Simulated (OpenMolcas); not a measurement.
**Nb²⁺ among point charges: CASSCF and CASPT2 levels and susceptibility**

Aim: the splitting of the states of Nb²⁺ in the field of 6 point charges, its lowest levels with spin-orbit coupling and its magnetic susceptibility.

The numbers are computed with OpenMolcas 26.06 (state-averaged CASSCF and CASPT2, spin-orbit coupling by RASSI with atomic mean-field integrals), except any that are marked as measured or tabulated.

## (1) Starting point

```
Species                           : Nb²⁺ (niobium, Z = 41, 39 electrons)
Basis                             : ANO-RCC-VTZP [7s6p4d2f1g], 68 functions
Scalar Hamiltonian                : DKH2, point nucleus
Inactive shells                   : 1s 2s 2p 3s 3p 3d 4s 4p
Active space                      : 3 electrons in 5 orbitals (4d)
Some configurations of this space : 4d3
Orbitals                          : optimised for each spin and parity, averaged over all roots
```

Outer shells as boxes (Hund's rule):

4d3
```
4d [↑ ][↑ ][↑ ][  ][  ]
```

The ion sits among 6 point charges of -1 e arranged as a trigonal prism (D3h), 2.29 Å from the ion, with a polar angle of 58.4° against the regular 49.1°.

The work runs as a chain of OpenMolcas steps in one folder; each step below is one input file. Labels, J, g values, rates, χT and fits are worked out afterwards by a script from the matrices that RASSI stores.

## (2) One- and two-electron integrals

a.inp

```
&GATEWAY
Coord
1

Nb 0.0 0.0 0.0
Basis=ANO-RCC-VTZP
Group=NoSym
NoMove
AngMom=0.0 0.0 0.0
AMFI
XField
6 Angstrom 0
1.951062 0.000000 1.198940 -1.000000
-0.975531 1.689669 1.198940 -1.000000
-0.975531 -1.689669 1.198940 -1.000000
1.951062 0.000000 -1.198940 -1.000000
-0.975531 1.689669 -1.198940 -1.000000
-0.975531 -1.689669 -1.198940 -1.000000
&SEWARD
```

Started as:

```bash
OMP_NUM_THREADS=1 MOLCAS_MEM=1689 MOLCAS_PROJECT=a pymolcas a.inp > a.log
```

The program printed:

```text
Basis set label: NB.ANO-RCC...7S6P4D2F1G.

      Electronic valence basis set:
      ------------------
      Associated Effective Charge  41.000000 au
      Associated Actual Charge     41.000000 au
      Nuclear Model: Point charge

      Shell  nPrim  nBasis  Cartesian Spherical Contaminant
         s      21       7        X
         p      18       6        X
         d      13       4                 X
         f       6       2                 X
         g       4       1                 X
                  Relativistic Douglas-Kroll-Hess integrals:
                    - DKH order of Hamiltonian: 2
                    - DKH order of Properties : 0
                  Atomic mean-field integrals
```

## (3) CASSCF: quartets, 10 roots

a.inp

```
&RASSCF
FileOrb=start.orb
Symmetry=1
Spin=4
nActEl=3 0 0
Inactive=18
Ras2=5
CIRoot=10 10 1
SDav=10
CIMx=300
Iter=120 100
PrWF=0.3
OrbListing=Nothing
MaxOrb=0
>>> COPY $Project.JobIph JOB001
```

Started as:

```bash
OMP_NUM_THREADS=1 MOLCAS_MEM=1689 MOLCAS_PROJECT=a pymolcas a.inp > a.log
```

start.orb holds the contracted functions of the basis, ordered by shell, or the orbitals of the step before.

The program printed:

```text
Wave function specifications:
      -----------------------------

      Number of closed shell electrons          36
      Number of electrons in active shells       3
      Max number of holes in RAS1 space          0
      Max nr of electrons in RAS3 space          0
      Number of inactive orbitals               18
      Number of active orbitals                  5
      Number of secondary orbitals              45
      Spin quantum number                      1.5
      State symmetry                             1
Orbital specifications:
      -----------------------

      Symmetry species                           1
                                                 a
      Frozen orbitals                            0
      Inactive orbitals                         18
      Active orbitals                            5
      RAS1 orbitals                              0
      RAS2 orbitals                              5
      RAS3 orbitals                              0
      Secondary orbitals                        45
      Deleted orbitals                           0
      Number of basis functions                 68
      Number of CSFs                            10
      Number of root(s) required                10
      Iter CI   SX   CI       RASSCF       Energy    max ROT     max BLB   max BLB  Level Ln srch  Step   QN
          iter iter root      energy       change     param      element    value   shift minimum  type update
 Nr of preliminary CI iterations:   1
      Total energies have been shifted. Add                -3000.00 au
        1   1   13    0  -818.82715584    0.00E+00   8.79E-02   16  30 1 -8.60E-02*  0.47   0.00    SX    NO
        2   1   12    0  -818.86553028   -3.84E-02* -3.97E-02   15  26 1 -3.52E-02*  0.52   0.00    SX    NO
        3   1   12    0  -818.87099073   -5.46E-03*  2.55E-02   19  28 1 -1.09E-02*  0.52   0.00    SX    NO
        4   1   11    0  -818.87262691   -1.64E-03* -1.69E-02   19  28 1 -7.02E-03*  0.52   0.00    SX    NO
        5   1   11    0  -818.87324633   -6.19E-04* -2.32E-02   19  28 1 -4.60E-03*  0.52   2.50    LS   YES
        6   1   11    0  -818.87365430   -4.08E-04* -1.13E-02   16  30 1 -2.88E-03*  0.52   1.29    QN   YES
        7   1   10    0  -818.87374523   -9.09E-05* -1.34E-02   21  24 1 -1.47E-03*  0.52   1.72    QN   YES
        8   1   10    0  -818.87379940   -5.42E-05* -7.91E-03   21  24 1 -8.18E-04*  0.52   1.45    QN   YES
        9   1   10    0  -818.87381568   -1.63E-05* -4.37E-03   21  24 1 -4.61E-04*  0.52   1.41    QN   YES
       10   1   10    0  -818.87382113   -5.45E-06* -4.13E-03   19  36 1  2.80E-04*  0.52   1.68    QN   YES
       11   1    9    0  -818.87382473   -3.59E-06* -3.30E-03   19  36 1  2.64E-04*  0.52   1.66    QN   YES
       12   1    9    0  -818.87382672   -2.00E-06* -1.29E-03   15  26 1  1.48E-04*  0.52   1.46    QN   YES
       13   1    9    0  -818.87382732   -5.93E-07* -2.64E-04   15  26 1  8.18E-05   0.52   1.30    QN   YES
       14   1    7    0  -818.87382741   -9.09E-08*  9.36E-05   21  25 1 -2.46E-05   0.52   1.27    QN   YES
       15   1    7    0  -818.87382742   -1.46E-08* -1.06E-04   21  25 1 -1.72E-05   0.52   1.45    QN   YES
       16   1    7    0  -818.87382743   -5.09E-09  -9.55E-05   21  25 1 -9.88E-06   0.52   1.48    QN   YES
      Convergence after 16 iterations
       17   1    7    0  -818.87382743   -1.80E-09  -9.55E-05   22  51 1  5.62E-06   0.52   1.48    QN   YES
      Natural orbitals and occupation numbers for root  1
      sym 1:   0.825176   0.174824   1.000000   0.174824   0.825176
      Natural orbitals and occupation numbers for root  2
      sym 1:   0.500000   0.500000   1.000000   0.500000   0.500000
      Natural orbitals and occupation numbers for root  3
      sym 1:   0.500000   0.500000   1.000000   0.500000   0.500000
::    RASSCF root number  1 Total energy:  -3818.89705827
::    RASSCF root number  2 Total energy:  -3818.89583892
::    RASSCF root number  3 Total energy:  -3818.89473718
::    RASSCF root number  4 Total energy:  -3818.88977389
::    RASSCF root number  5 Total energy:  -3818.88977389
::    RASSCF root number  6 Total energy:  -3818.87394781
::    RASSCF root number  7 Total energy:  -3818.87394781
::    RASSCF root number  8 Total energy:  -3818.84912379
::    RASSCF root number  9 Total energy:  -3818.83703636
::    RASSCF root number 10 Total energy:  -3818.83703636
```

## (4) Reference wave functions, doublets, 40 roots

a.inp

```
&RASSCF
FileOrb=start.orb
Symmetry=1
Spin=2
nActEl=3 0 0
Inactive=18
Ras2=5
CIRoot=40 40 1
SDav=40
CIMx=300
Iter=120 100
PrWF=0.3
OrbListing=Nothing
MaxOrb=0
>>> COPY $Project.JobIph JOB002
```

The program printed:

```text
Wave function specifications:
      -----------------------------

      Number of closed shell electrons          36
      Number of electrons in active shells       3
      Max number of holes in RAS1 space          0
      Max nr of electrons in RAS3 space          0
      Number of inactive orbitals               18
      Number of active orbitals                  5
      Number of secondary orbitals              45
      Spin quantum number                      0.5
      State symmetry                             1
Orbital specifications:
      -----------------------

      Symmetry species                           1
                                                 a
      Frozen orbitals                            0
      Inactive orbitals                         18
      Active orbitals                            5
      RAS1 orbitals                              0
      RAS2 orbitals                              5
      RAS3 orbitals                              0
      Secondary orbitals                        45
      Deleted orbitals                           0
      Number of basis functions                 68
      Number of CSFs                            40
      Number of root(s) required                40
      Iter CI   SX   CI       RASSCF       Energy    max ROT     max BLB   max BLB  Level Ln srch  Step   QN
          iter iter root      energy       change     param      element    value   shift minimum  type update
 Nr of preliminary CI iterations:   1
      Total energies have been shifted. Add                -3000.00 au
        1   1   11    0  -818.80383109    0.00E+00  -1.28E-02   23  40 1 -5.70E-03*  0.51   0.00    SX    NO
        2   1   11    0  -818.80459842   -7.67E-04*  6.34E-03   16  32 1 -4.88E-03*  0.51   0.00    SX    NO
        3   1   11    0  -818.80486850   -2.70E-04*  5.02E-03   16  32 1 -2.04E-03*  0.50   0.00    SX    NO
        4   1   11    0  -818.80498994   -1.21E-04*  4.61E-03   16  32 1 -1.39E-03*  0.50   0.00    SX    NO
        5   1   10    0  -818.80505242   -6.25E-05*  6.69E-03   21  24 1 -9.28E-04*  0.50   2.50    LS   YES
        6   1   10    0  -818.80510994   -5.75E-05*  6.02E-03   21  24 1 -8.22E-04*  0.50   1.93    LS   YES
        7   1   10    0  -818.80512741   -1.75E-05* -4.47E-03   21  24 1 -7.18E-04*  0.50   1.03    QN   YES
        8   1   10    0  -818.80514600   -1.86E-05* -2.40E-02   21  24 1 -6.41E-04*  0.50   2.50    QN   YES
        9   1   10    0  -818.80519924   -5.32E-05* -5.30E-03   23  27 1 -5.09E-04*  0.49   1.15    QN   YES
       10   1    9    0  -818.80520579   -6.54E-06* -7.24E-03   23  27 1 -4.42E-04*  0.49   2.40    LS   YES
       11   1    9    0  -818.80520917   -3.39E-06* -1.66E-03   23  27 1 -3.51E-04*  0.49   1.02    QN   YES
       12   1    9    0  -818.80521331   -4.14E-06* -1.54E-03   21  38 1 -1.77E-04*  0.49   1.93    LS   YES
       13   1    9    0  -818.80521457   -1.26E-06*  3.18E-04   15  26 1 -2.09E-04*  0.49   1.01    QN   YES
       14   1    8    0  -818.80521474   -1.70E-07*  1.80E-04   21  38 1 -3.54E-05   0.49   1.57    LS   YES
       15   1    8    0  -818.80521476   -2.55E-08*  1.18E-04   15  26 1  6.60E-05   0.49   1.00    QN   YES
       16   1    7    0  -818.80521479   -2.64E-08*  5.60E-05   15  26 1  2.07E-05   0.49   1.35    QN   YES
       17   1    6    0  -818.80521480   -5.46E-09   3.13E-05   21  38 1 -5.65E-06   0.49   1.32    QN   YES
      Convergence after 17 iterations
       18   1    6    0  -818.80521480   -1.06E-09   3.13E-05   18  34 1 -2.98E-06   0.49   1.32    QN   YES
      Natural orbitals and occupation numbers for root  1
      sym 1:   0.083231   0.961580   1.819783   0.063730   0.071675
      Natural orbitals and occupation numbers for root  2
      sym 1:   0.963459   0.082304   1.818831   0.071675   0.063730
      Natural orbitals and occupation numbers for root  3
      sym 1:   0.500000   0.568893   0.862215   0.500000   0.568893
::    RASSCF root number  1 Total energy:  -3818.85485843
::    RASSCF root number  2 Total energy:  -3818.85485843
::    RASSCF root number  3 Total energy:  -3818.84624004
::    RASSCF root number  4 Total energy:  -3818.84604371
::    RASSCF root number  5 Total energy:  -3818.84346725
::    RASSCF root number  6 Total energy:  -3818.84346725
::    RASSCF root number  7 Total energy:  -3818.84238900
::    RASSCF root number  8 Total energy:  -3818.84238899
::    RASSCF root number  9 Total energy:  -3818.83920305
::    RASSCF root number 10 Total energy:  -3818.83914384
::    RASSCF root number 11 Total energy:  -3818.83768737
::    RASSCF root number 12 Total energy:  -3818.83768737
::    RASSCF root number 13 Total energy:  -3818.82860997
::    RASSCF root number 14 Total energy:  -3818.82629147
::    RASSCF root number 15 Total energy:  -3818.82131222
::    RASSCF root number 16 Total energy:  -3818.82131222
::    RASSCF root number 17 Total energy:  -3818.81975161
::    RASSCF root number 18 Total energy:  -3818.81379439
::    RASSCF root number 19 Total energy:  -3818.81379439
::    RASSCF root number 20 Total energy:  -3818.81373436
::    RASSCF root number 21 Total energy:  -3818.81373436
::    RASSCF root number 22 Total energy:  -3818.81294657
::    RASSCF root number 23 Total energy:  -3818.81294657
::    RASSCF root number 24 Total energy:  -3818.81175126
::    RASSCF root number 25 Total energy:  -3818.81000539
::    RASSCF root number 26 Total energy:  -3818.81000538
::    RASSCF root number 27 Total energy:  -3818.80966295
::    RASSCF root number 28 Total energy:  -3818.80966295
::    RASSCF root number 29 Total energy:  -3818.78404449
::    RASSCF root number 30 Total energy:  -3818.78404449
```

(Continued in part 2 of 2.)

Run times: of two timed runs behind this, the shorter needed 18 s of wall time and the longer 19 s, on one thread (processor not recorded).
